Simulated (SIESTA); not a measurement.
Crystal: MoPd.

```
Pd Mo
1.0
     2.79390    0.00000    0.00000
    -1.39695    2.41958    0.00000
     0.00000    0.00000    4.56637
Pd Mo
1 1
Cartesian
  0.0000 1.6131 0.0000
  1.3969 0.8065 2.2832
```

The cell comes from a database or a generator and needn't be the stable form of this composition.

Base run:

```yaml
Program: SIESTA 5.4.2
Functional: LDA
Potentials_or_basis: PseudoDojo 0.4 standard (LDA files)
Basis: DZP (energy shift 0.003 Ry; two zetas on semicore shells)
Grid_cutoff: 800 Ry
Energy_shift: 0.003 Ry
k_mesh: 11 × 11 × 6
Occupations: fermi-dirac, width 0.05 eV
Spin: no spin polarisation
```

Its results: band gap on the k mesh none (metal or under the smearing width); pressure -14.0 GPa.

Task: The run is repeated on the same cell with these changes: functional from LDA to PBEsol; potentials or basis from PseudoDojo 0.4 standard (LDA files) to PseudoDojo 0.4 standard (PBEsol files). What comes out?

Result: Band gap on the k mesh none (metal or under the smearing width); pressure -9.2 GPa.

Caveats: the basis of atomic orbitals isn't converged, which shifts pressures, moduli and gaps.

Wall time of the runs with 2 atoms in the input: LDA single point, 3.5 min; PBEsol single point, 3.9 min. They ran on one thread of Arm Neoverse N1. Launch command of the longer: `siesta MoPd.fdf > MoPd.out 2>&1`. The times give a sense of scale, and aren't a controlled comparison. The hosts were shared with other jobs, which can slow a run.
